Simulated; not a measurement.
# Si: energies, forces and stress near the listed structure

A set of self-consistent runs on Si under moves of single atoms, further strains and shifts, swapped elements, to map its energy surface near the listed cell.

Program: an electronic-structure code. Level of theory: DFT PBE, scalar-relativistic, plane waves, PAW. These are calculated values, not measurements.

## 1. The system as given

It takes space group I4/mmm (No. 139, tetragonal). The conventional cell has a = 3.254 Å, b = 3.254 Å, c = 2.641 Å, α = 90.00°, β = 90.00°, γ = 90.00°. Around Si (site symmetry 4/mmm) lie 10 Si at 2.64 to 2.65 Å.

As a file:

```cif
data_structure
_symmetry_space_group_name_H-M 'I4/mmm'
_symmetry_Int_Tables_number 139
_cell_length_a 3.2538
_cell_length_b 3.2538
_cell_length_c 2.6407
_cell_angle_alpha 90.000
_cell_angle_beta 90.000
_cell_angle_gamma 90.000
_cell_volume 27.96
loop_
_atom_site_label
_atom_site_type_symbol
_atom_site_symmetry_multiplicity
_atom_site_Wyckoff_symbol
_atom_site_fract_x
_atom_site_fract_y
_atom_site_fract_z
_atom_site_occupancy
Si1 Si 2 a 0.00000 0.00000 0.00000 1
```

The structure comes from the Materials Project (structure only).

## 2. One atom moved

Against the listed cell: atom 1 (Si) moved by 0.38 Å.

input.yaml reads:

```yaml
crystal:
  lattice:
    - [-1.62691493, 1.62691493, 1.32032985]
    - [1.62691493, -1.62691493, 1.32032985]
    - [1.62691493, 1.62691493, -1.32032985]
  atoms:
    - { symbol: Si, position: [0.1152488041, 0.0, 0.1152488041] }
basis:
  ecutwfc: 420
kpoints:
  mp_grid: { grid: [18, 18, 18] }
hamiltonian:
  xc: pbe
scf:
  occupations: { method: gaussian, width: 0.1 }
output:
  forces: true
  stress: true
  eigenvalues: true
```

The program printed, cut to the lines that bear on the results:

```text
Warning: RAYON_NUM_THREADS=1 ignored (pool sized by the plan → 1); use --threads N
[...]
Pseudopotentials: kind: paw
Pseudopotential: Si, paw, valence charge 4, recommended cutoff 420 eV (normal), Si.paw
Functional definition: PBE
[...]
Crystal: 1 atoms, lattice volume = 13.979 Å³
Basis set: ecut = 420 eV, 273 PW (Γ), exchange–correlation on 36×36×36 points (8 copies of the dense FFT grid, shifted against one another)
Bands: 6, of which v1, the nominal top of the filled ones, is band 2 counted from 1 (1 counted from 0)
Symmetry: 16 space group operations
Space group: I4/mmm (ITA 139), of the structure as read, at distance tolerance 2.4e-5 Å
k-points: 480 of 5832
[...]
SCF iter   1: F=—  HF=-635.323991 eV  |F-HF|=—  |Δ(HF+E_count)|=         —  Δρ=1.53e-3  dr2=1.57e-4  ethr=1.77e-3  ⟨swp⟩=5.0  Hψ=27002  notcnv=0
[...]
SCF iter   6: F=-635.324116 eV  HF=-635.324116 eV  |F-HF|=2.63e-11  |Δ(HF+E_count)|=  4.89e-10  Δρ=7.64e-7  dr2=6.81e-11  ethr=3.97e-11  ⟨swp⟩=1.7  Hψ=8383  notcnv=0
[...]
SCF converged after 6 iterations
Free energy (F): -635.324116 eV
[...]
E sigma→0 (E₀):  -635.323116 eV
Entropy (-TS):   -0.001999 eV (-1.999 meV/atom)
Fermi energy:    11.115489 eV
[...]
--- Forces (eV/Å), atoms counted from 1 ---
  atom   1  Si     0.00000000    -0.00000000     0.00000000
[...]
--- Stress (GPa, compression-positive) ---
        3.406172      -0.000000      -0.000000
       -0.000000       3.406172       0.000000
       -0.000000       0.000000       3.815858
  P = ⅓ Tr σ = 3.5427 GPa (35.427 kbar)
--- Band table (eV; the first three rows and the last of 480) ---
  k-point 0: bands = ["-3.5880", "20.7199", "21.3296", "21.3296", "24.1409", "25.1071"]
[...]
```

Wall time 2.9 s (1 thread of an Arm CPU, shared host); peak memory 0.31 GiB.

## 3. A distortion that keeps the symmetry

What differs from the listed cell: strain xx, yy, zz, yz, xz, xy = +2.8, +2.8, +1.3, +0.0, +0.0, +0.0 %.

input.yaml reads:

```yaml
crystal:
  lattice:
    - [-1.6719316661, 1.6719316661, 1.3370584292]
    - [1.6719316661, -1.6719316661, 1.3370584292]
    - [1.6719316661, 1.6719316661, -1.3370584292]
  atoms:
    - { symbol: Si, position: [0.0, 0.0, 0.0] }
basis:
  ecutwfc: 420
kpoints:
  mp_grid: { grid: [20, 20, 20] }
hamiltonian:
  xc: pbe
scf:
  occupations: { method: gaussian, width: 0.1 }
output:
  forces: true
  stress: true
  eigenvalues: true
```

The program printed, cut to the lines that bear on the results:

```text
Warning: RAYON_NUM_THREADS=1 ignored (pool sized by the plan → 1); use --threads N
[...]
Pseudopotentials: kind: paw
Pseudopotential: Si, paw, valence charge 4, recommended cutoff 420 eV (normal), Si.paw
Functional definition: PBE
[...]
Crystal: 1 atoms, lattice volume = 14.950 Å³
Basis set: ecut = 420 eV, 305 PW (Γ), exchange–correlation on 40×40×40 points (8 copies of the dense FFT grid, shifted against one another)
Bands: 6, of which v1, the nominal top of the filled ones, is band 2 counted from 1 (1 counted from 0)
Symmetry: 16 space group operations
Space group: I4/mmm (ITA 139), of the structure as read, at distance tolerance 2.5e-5 Å
k-points: 641 of 8000
[...]
SCF iter   1: F=—  HF=-635.324836 eV  |F-HF|=—  |Δ(HF+E_count)|=         —  Δρ=1.21e-3  dr2=8.27e-5  ethr=1.77e-3  ⟨swp⟩=5.0  Hψ=36048  notcnv=0
[...]
SCF iter   6: F=-635.324951 eV  HF=-635.324951 eV  |F-HF|=1.14e-12  |Δ(HF+E_count)|=  4.29e-11  Δρ=2.21e-7  dr2=4.67e-12  ethr=5.00e-12  ⟨swp⟩=1.5  Hψ=12272  notcnv=0
[...]
SCF converged after 6 iterations
Free energy (F): -635.324951 eV
[...]
E sigma→0 (E₀):  -635.323849 eV
Entropy (-TS):   -0.002205 eV (-2.205 meV/atom)
Fermi energy:    10.217298 eV
[...]
--- Forces (eV/Å), atoms counted from 1 ---
  atom   1  Si    -0.00000000     0.00000000     0.00000000
[...]
--- Stress (GPa, compression-positive) ---
       -1.962650      -0.000000      -0.000000
       -0.000000      -1.962650      -0.000000
        0.000000       0.000000      -3.221049
  P = ⅓ Tr σ = -2.3821 GPa (-23.821 kbar)
--- Band table (eV; the first three rows and the last of 641) ---
  k-point 0: bands = ["-3.8994", "19.4642", "19.5470", "19.5470", "22.6657", "23.3338"]
[...]
```

Wall time 3.7 s (1 thread of an Arm CPU, shared host); peak memory 0.34 GiB.

## 4. A distortion that keeps the symmetry

Against the listed cell: strain xx, yy, zz, yz, xz, xy = +0.7, +0.7, +6.7, +0.0, +0.0, +0.0 %.

input.yaml reads:

```yaml
crystal:
  lattice:
    - [-1.6389703696, 1.6389703696, 1.4093332852]
    - [1.6389703696, -1.6389703696, 1.4093332852]
    - [1.6389703696, 1.6389703696, -1.4093332852]
  atoms:
    - { symbol: Si, position: [0.0, 0.0, 0.0] }
basis:
  ecutwfc: 420
kpoints:
  mp_grid: { grid: [20, 20, 20] }
hamiltonian:
  xc: pbe
scf:
  occupations: { method: gaussian, width: 0.1 }
output:
  forces: true
  stress: true
  eigenvalues: true
```

The program printed, cut to the lines that bear on the results:

```text
Warning: RAYON_NUM_THREADS=1 ignored (pool sized by the plan → 1); use --threads N
[...]
Pseudopotentials: kind: paw
Pseudopotential: Si, paw, valence charge 4, recommended cutoff 420 eV (normal), Si.paw
Functional definition: PBE
[...]
Crystal: 1 atoms, lattice volume = 15.143 Å³
Basis set: ecut = 420 eV, 297 PW (Γ), exchange–correlation on 40×40×40 points (8 copies of the dense FFT grid, shifted against one another)
Bands: 6, of which v1, the nominal top of the filled ones, is band 2 counted from 1 (1 counted from 0)
Symmetry: 16 space group operations
Space group: I4/mmm (ITA 139), of the structure as read, at distance tolerance 2.5e-5 Å
k-points: 641 of 8000
[...]
SCF iter   1: F=—  HF=-635.312855 eV  |F-HF|=—  |Δ(HF+E_count)|=         —  Δρ=1.28e-3  dr2=9.77e-5  ethr=1.77e-3  ⟨swp⟩=5.0  Hψ=36216  notcnv=0
[...]
SCF iter   6: F=-635.312967 eV  HF=-635.312967 eV  |F-HF|=6.83e-11  |Δ(HF+E_count)|=   1.32e-9  Δρ=1.06e-6  dr2=1.61e-10  ethr=8.49e-11  ⟨swp⟩=2.2  Hψ=12048  notcnv=0
[...]
SCF converged after 6 iterations
Free energy (F): -635.312967 eV
[...]
E sigma→0 (E₀):  -635.311639 eV
Entropy (-TS):   -0.002657 eV (-2.657 meV/atom)
Fermi energy:    10.024002 eV
[...]
--- Forces (eV/Å), atoms counted from 1 ---
  atom   1  Si     0.00000000     0.00000000     0.00000000
[...]
--- Stress (GPa, compression-positive) ---
       -2.687772      -0.000000      -0.000000
       -0.000000      -2.687772       0.000000
       -0.000000      -0.000000      -5.431013
  P = ⅓ Tr σ = -3.6022 GPa (-36.022 kbar)
--- Band table (eV; the first three rows and the last of 641) ---
  k-point 0: bands = ["-3.9315", "20.0390", "20.0390", "20.1999", "22.0831", "23.5776"]
[...]
```

It took 3.1 s on 1 thread of an Arm CPU, shared host; peak memory 0.34 GiB.

## 5. One element swapped, cell strained: Si → Sn, first probe

What differs from the listed cell: Sn takes all sites of Si, and lengths are scaled by 1.151 as a first guess of the size; strain xx, yy, zz, yz, xz, xy = +1.3, +1.3, -1.7, +0.0, +0.0, +0.0 %.

input.yaml reads:

```yaml
crystal:
  lattice:
    - [-1.8974454678, 1.8974454678, 1.4942751717]
    - [1.8974454678, -1.8974454678, 1.4942751717]
    - [1.8974454678, 1.8974454678, -1.4942751717]
  atoms:
    - { symbol: Sn, position: [0.0, 0.0, 0.0] }
basis:
  ecutwfc: 420
kpoints:
  mp_grid: { grid: [8, 8, 8] }
hamiltonian:
  xc: pbe
scf:
  occupations: { method: gaussian, width: 0.1 }
output:
  forces: true
  stress: true
  eigenvalues: true
```

The program printed, cut to the lines that bear on the results:

```text
[...]
SCF converged after 6 iterations
Free energy (F): -6023.810618 eV
[...]
E sigma→0 (E₀):  -6023.810045 eV
Entropy (-TS):   -0.001145 eV (-1.145 meV/atom)
Fermi energy:    14.944562 eV
[...]
--- Forces (eV/Å), atoms counted from 1 ---
  atom   1  Sn     0.00000000     0.00000000    -0.00000000
[...]
--- Stress (GPa, compression-positive) ---
       20.335082      -0.000000       0.000000
       -0.000000      20.335082       0.000000
        0.000000       0.000000      28.569136
  P = ⅓ Tr σ = 23.0798 GPa (230.798 kbar)
--- Band table (eV; the first three rows and the last of 59) ---
  k-point 0: bands = ["-7.1483", "-7.0441", "-6.9553", "-6.9553", "-6.7390", "1.6906", "22.5615", "22.5615", "25.8824", "27.2708", "27.7529"]
[...]
```

Wall time 0.9 s (1 thread of an Arm CPU, shared host); peak memory 0.26 GiB.

## 6. One element swapped, cell strained: Si → Sn

input.yaml: that of step 5 with these lines changed.

```diff
@@ -10,3 +10,3 @@
 kpoints:
-  mp_grid: { grid: [8, 8, 8] }
+  mp_grid: { grid: [18, 18, 18] }
 hamiltonian:
```

The program printed, cut to the lines that bear on the results:

```text
Warning: RAYON_NUM_THREADS=1 ignored (pool sized by the plan → 1); use --threads N
[...]
Pseudopotentials: kind: paw
Pseudopotential: Sn, paw, valence charge 14, recommended cutoff 420 eV (normal), Sn.paw
Functional definition: PBE
[...]
Crystal: 1 atoms, lattice volume = 21.519 Å³
Basis set: ecut = 420 eV, 417 PW (Γ), exchange–correlation on 48×48×48 points (8 copies of the dense FFT grid, shifted against one another)
Bands: 11, of which v1, the nominal top of the filled ones, is band 7 counted from 1 (6 counted from 0)
Symmetry: 16 space group operations
Space group: I4/mmm (ITA 139), of the structure as read, at distance tolerance 2.8e-5 Å
k-points: 480 of 5832
[...]
SCF iter   1: F=—  HF=-6023.766425 eV  |F-HF|=—  |Δ(HF+E_count)|=         —  Δρ=1.11e-3  dr2=1.70e-4  ethr=1.77e-3  ⟨swp⟩=5.1  Hψ=30936  notcnv=0
[...]
SCF iter   6: F=-6023.766031 eV  HF=-6023.766031 eV  |F-HF|=5.91e-11  |Δ(HF+E_count)|=  3.01e-10  Δρ=6.31e-7  dr2=5.14e-11  ethr=1.22e-11  ⟨swp⟩=2.5  Hψ=17751  notcnv=0
[...]
SCF converged after 6 iterations
Free energy (F): -6023.766031 eV
[...]
E sigma→0 (E₀):  -6023.764672 eV
Entropy (-TS):   -0.002718 eV (-2.718 meV/atom)
Fermi energy:    14.819831 eV
[...]
--- Forces (eV/Å), atoms counted from 1 ---
  atom   1  Sn     0.00000000     0.00000000    -0.00000000
[...]
--- Stress (GPa, compression-positive) ---
       20.776487       0.000000      -0.000000
        0.000000      20.776487      -0.000000
        0.000000       0.000000      28.973981
  P = ⅓ Tr σ = 23.5090 GPa (235.090 kbar)
--- Band table (eV; the first three rows and the last of 480) ---
  k-point 0: bands = ["-7.1459", "-7.0373", "-6.9500", "-6.9500", "-6.7365", "1.6917", "22.5620", "22.5620", "25.8834", "27.2723", "27.7579"]
[...]
```

It took 5.2 s on 1 thread of an Arm CPU, shared host; peak memory 0.38 GiB.

## 7. One element swapped, cell strained: Si → Sn, first probe

Against the listed cell: Sn takes all sites of Si, and lengths are scaled by 1.151 as a first guess of the size; strain xx, yy, zz, yz, xz, xy = +1.4, +1.4, +2.9, +0.0, +0.0, +0.0 %.

input.yaml reads:

```yaml
crystal:
  lattice:
    - [-1.89933735, 1.89933735, 1.5642178969]
    - [1.89933735, -1.89933735, 1.5642178969]
    - [1.89933735, 1.89933735, -1.5642178969]
  atoms:
    - { symbol: Sn, position: [0.0, 0.0, 0.0] }
basis:
  ecutwfc: 420
kpoints:
  mp_grid: { grid: [8, 8, 8] }
hamiltonian:
  xc: pbe
scf:
  occupations: { method: gaussian, width: 0.1 }
output:
  forces: true
  stress: true
  eigenvalues: true
```

The program printed, cut to the lines that bear on the results:

```text
[...]
SCF converged after 6 iterations
Free energy (F): -6023.955131 eV
[...]
E sigma→0 (E₀):  -6023.954200 eV
Entropy (-TS):   -0.001862 eV (-1.862 meV/atom)
Fermi energy:    14.001006 eV
[...]
--- Forces (eV/Å), atoms counted from 1 ---
  atom   1  Sn     0.00000000     0.00000000     0.00000000
[...]
--- Stress (GPa, compression-positive) ---
       15.537471       0.000000       0.000000
        0.000000      15.537471       0.000000
       -0.000000      -0.000000      16.529646
  P = ⅓ Tr σ = 15.8682 GPa (158.682 kbar)
--- Band table (eV; the first three rows and the last of 59) ---
  k-point 0: bands = ["-7.9217", "-7.7952", "-7.7952", "-7.7850", "-7.5786", "1.2729", "21.9757", "21.9757", "25.2913", "25.5483", "26.6554"]
[...]
```

Wall time 0.88 s (1 thread of an Arm CPU, shared host); peak memory 0.27 GiB.

## 8. One element swapped, cell strained: Si → Sn

input.yaml: that of step 7 with these lines changed.

```diff
@@ -10,3 +10,3 @@
 kpoints:
-  mp_grid: { grid: [8, 8, 8] }
+  mp_grid: { grid: [18, 18, 18] }
 hamiltonian:
```

The program printed, cut to the lines that bear on the results:

```text
Warning: RAYON_NUM_THREADS=1 ignored (pool sized by the plan → 1); use --threads N
[...]
Pseudopotentials: kind: paw
Pseudopotential: Sn, paw, valence charge 14, recommended cutoff 420 eV (normal), Sn.paw
Functional definition: PBE
[...]
Crystal: 1 atoms, lattice volume = 22.572 Å³
Basis set: ecut = 420 eV, 449 PW (Γ), exchange–correlation on 48×48×48 points (8 copies of the dense FFT grid, shifted against one another)
Bands: 11, of which v1, the nominal top of the filled ones, is band 7 counted from 1 (6 counted from 0)
Symmetry: 16 space group operations
Space group: I4/mmm (ITA 139), of the structure as read, at distance tolerance 2.8e-5 Å
k-points: 480 of 5832
[...]
SCF iter   1: F=—  HF=-6023.924612 eV  |F-HF|=—  |Δ(HF+E_count)|=         —  Δρ=8.46e-4  dr2=1.01e-4  ethr=1.77e-3  ⟨swp⟩=5.0  Hψ=31218  notcnv=0
[...]
SCF iter   6: F=-6023.924287 eV  HF=-6023.924287 eV  |F-HF|=2.73e-12  |Δ(HF+E_count)|=  9.28e-11  Δρ=1.32e-7  dr2=3.46e-12  ethr=1.00e-12  ⟨swp⟩=1.6  Hψ=14620  notcnv=0
[...]
SCF converged after 6 iterations
Free energy (F): -6023.924287 eV
[...]
E sigma→0 (E₀):  -6023.923235 eV
Entropy (-TS):   -0.002103 eV (-2.103 meV/atom)
Fermi energy:    13.935867 eV
[...]
--- Forces (eV/Å), atoms counted from 1 ---
  atom   1  Sn     0.00000000     0.00000000     0.00000000
[...]
--- Stress (GPa, compression-positive) ---
       15.147514       0.000000       0.000000
        0.000000      15.147514       0.000000
        0.000000       0.000000      19.200589
  P = ⅓ Tr σ = 16.4985 GPa (164.985 kbar)
--- Band table (eV; the first three rows and the last of 480) ---
  k-point 0: bands = ["-7.9177", "-7.7846", "-7.7846", "-7.7715", "-7.5739", "1.2749", "21.9765", "21.9765", "25.2939", "25.5558", "26.6568"]
[...]
```

Run time: 5.3 s. Hardware: 1 thread of an Arm CPU, shared host; peak memory 0.39 GiB.

## 9. One atom moved

What differs from the listed cell: atom 1 (Si) moved by 0.09 Å.

input.yaml reads:

```yaml
crystal:
  lattice:
    - [-1.62691493, 1.62691493, 1.32032985]
    - [1.62691493, -1.62691493, 1.32032985]
    - [1.62691493, 1.62691493, -1.32032985]
  atoms:
    - { symbol: Si, position: [-0.0105812833, -0.0246938835, 0.0189991495] }
basis:
  ecutwfc: 420
kpoints:
  mp_grid: { grid: [18, 18, 18] }
hamiltonian:
  xc: pbe
scf:
  occupations: { method: gaussian, width: 0.1 }
output:
  forces: true
  stress: true
  eigenvalues: true
```

The program printed, cut to the lines that bear on the results:

```text
Warning: RAYON_NUM_THREADS=1 ignored (pool sized by the plan → 1); use --threads N
[...]
Pseudopotentials: kind: paw
Pseudopotential: Si, paw, valence charge 4, recommended cutoff 420 eV (normal), Si.paw
Functional definition: PBE
[...]
Crystal: 1 atoms, lattice volume = 13.979 Å³
Basis set: ecut = 420 eV, 273 PW (Γ), exchange–correlation on 36×36×36 points (8 copies of the dense FFT grid, shifted against one another)
Bands: 6, of which v1, the nominal top of the filled ones, is band 2 counted from 1 (1 counted from 0)
Symmetry: 16 space group operations
Space group: I4/mmm (ITA 139), of the structure as read, at distance tolerance 2.4e-5 Å
k-points: 480 of 5832
[...]
SCF iter   1: F=—  HF=-635.323996 eV  |F-HF|=—  |Δ(HF+E_count)|=         —  Δρ=1.53e-3  dr2=1.57e-4  ethr=1.77e-3  ⟨swp⟩=5.0  Hψ=27005  notcnv=0
[...]
SCF iter   6: F=-635.324116 eV  HF=-635.324116 eV  |F-HF|=2.51e-11  |Δ(HF+E_count)|=  4.89e-10  Δρ=7.38e-7  dr2=6.37e-11  ethr=3.83e-11  ⟨swp⟩=1.7  Hψ=8386  notcnv=0
[...]
SCF converged after 6 iterations
Free energy (F): -635.324116 eV
[...]
E sigma→0 (E₀):  -635.323116 eV
Entropy (-TS):   -0.001999 eV (-1.999 meV/atom)
Fermi energy:    11.115489 eV
[...]
--- Forces (eV/Å), atoms counted from 1 ---
  atom   1  Si     0.00000000     0.00000000     0.00000000
[...]
--- Stress (GPa, compression-positive) ---
        3.406172      -0.000000      -0.000000
       -0.000000       3.406172       0.000000
       -0.000000       0.000000       3.815859
  P = ⅓ Tr σ = 3.5427 GPa (35.427 kbar)
--- Band table (eV; the first three rows and the last of 480) ---
  k-point 0: bands = ["-3.5880", "20.7199", "21.3296", "21.3296", "24.1409", "25.1071"]
[...]
```

It took 2.4 s on 1 thread of an Arm CPU, shared host; peak memory 0.31 GiB.

## 10. A change within a subgroup

The change: strain xx, yy, zz, yz, xz, xy = -0.1, -0.1, +2.9, +1.2, -1.2, +0.8 %.

input.yaml reads:

```yaml
crystal:
  lattice:
    - [-1.6268552241, 1.6268552241, 1.3965633237]
    - [1.595933099, -1.595933099, 1.3203586284]
    - [1.6542524715, 1.6233303464, -1.3584609761]
  atoms:
    - { symbol: Si, position: [0.0, 0.0, 0.0] }
basis:
  ecutwfc: 420
kpoints:
  mp_grid: { grid: [18, 18, 18] }
hamiltonian:
  xc: pbe
scf:
  occupations: { method: gaussian, width: 0.1 }
output:
  forces: true
  stress: true
  eigenvalues: true
  populations: true
```

The program printed, cut to the lines that bear on the results:

```text
Warning: RAYON_NUM_THREADS=1 ignored (pool sized by the plan → 1); use --threads N
[...]
Pseudopotentials: kind: paw
Pseudopotential: Si, paw, valence charge 4, recommended cutoff 420 eV (normal), Si.paw
Functional definition: PBE
[...]
Crystal: 1 atoms, lattice volume = 14.346 Å³
Basis set: ecut = 420 eV, 281 PW (Γ), exchange–correlation on 36×36×36 points (8 copies of the dense FFT grid, shifted against one another)
Bands: 6, of which v1, the nominal top of the filled ones, is band 2 counted from 1 (1 counted from 0)
Symmetry: 4 space group operations
Space group: C2/m (ITA 12), of the structure as read, at distance tolerance 2.4e-5 Å
k-points: 1550 of 5832
[...]
SCF iter   1: F=—  HF=-635.324547 eV  |F-HF|=—  |Δ(HF+E_count)|=         —  Δρ=1.46e-3  dr2=1.43e-4  ethr=1.77e-3  ⟨swp⟩=5.0  Hψ=87318  notcnv=0
[...]
SCF iter   6: F=-635.324667 eV  HF=-635.324667 eV  |F-HF|=3.30e-11  |Δ(HF+E_count)|=  5.36e-10  Δρ=7.90e-7  dr2=7.89e-11  ethr=3.71e-11  ⟨swp⟩=1.6  Hψ=26812  notcnv=0
[...]
SCF converged after 6 iterations
Free energy (F): -635.324667 eV
[...]
E sigma→0 (E₀):  -635.323414 eV
Entropy (-TS):   -0.002505 eV (-2.505 meV/atom)
Fermi energy:    10.778474 eV
[...]
--- Forces (eV/Å), atoms counted from 1 ---
  atom   1  Si     0.00000000     0.00000000     0.00000000
[...]
--- Stress (GPa, compression-positive) ---
        1.705322      -0.935349       0.511881
       -0.935349       1.705322      -0.511881
        0.511881      -0.511881      -0.422153
  P = ⅓ Tr σ = 0.9962 GPa (9.962 kbar)
--- Band table (eV; the first three rows and the last of 1550) ---
  k-point 0: bands = ["-3.6994", "20.6577", "20.6686", "21.4325", "23.8817", "24.0390"]
[...]
--- Löwdin populations: 1 site ---
  site symbol       q [e]
     0     Si      3.9078
  spilling = 0.023054 (of n_electrons = 4.000000)
```

Wall time 9.9 s (1 thread of an Arm CPU, shared host); peak memory 0.43 GiB.

By site:

| atom | Löwdin electrons |
| --- | --- |
| Si1 | 3.91 |

## 11. Summary of results

| step | case | energy (meV/atom) | pressure (GPa) | largest force (eV/Å) | gap on the mesh (eV) |
| --- | --- | --- | --- | --- | --- |
| 2 | one atom moved | +0.0 | 3.5 | 0.00 | 0.00 |
| 3 | a distortion that keeps the symmetry | -0.7* | -2.4 | 0.00 | 0.00 |
| 4 | a distortion that keeps the symmetry | +11.5* | -3.6 | 0.00 | 0.00 |
| 6 | one element swapped, cell strained: Si → Sn | n/a | 23.5 | 0.00 | 0.00 |
| 8 | one element swapped, cell strained: Si → Sn | n/a | 16.5 | 0.00 | 0.00 |
| 9 | one atom moved | -0.0 | 3.5 | 0.00 | 0.00 |
| 10 | a change within a subgroup | -0.3 | 1.0 | 0.00 | 0.00 |

Energies are counted from step 2, with the smearing taken to zero; a star marks another k mesh, which can shift energies by itself, so starred rows don't rank against the others. Other atoms or functionals have another zero of energy (n/a). A gap of 0.00 means none on the mesh at this level.

With one atom in the cell, moving it shifts the whole crystal, so no force arises from that. The distorted cells of the listed formula and level show no gap on the mesh.
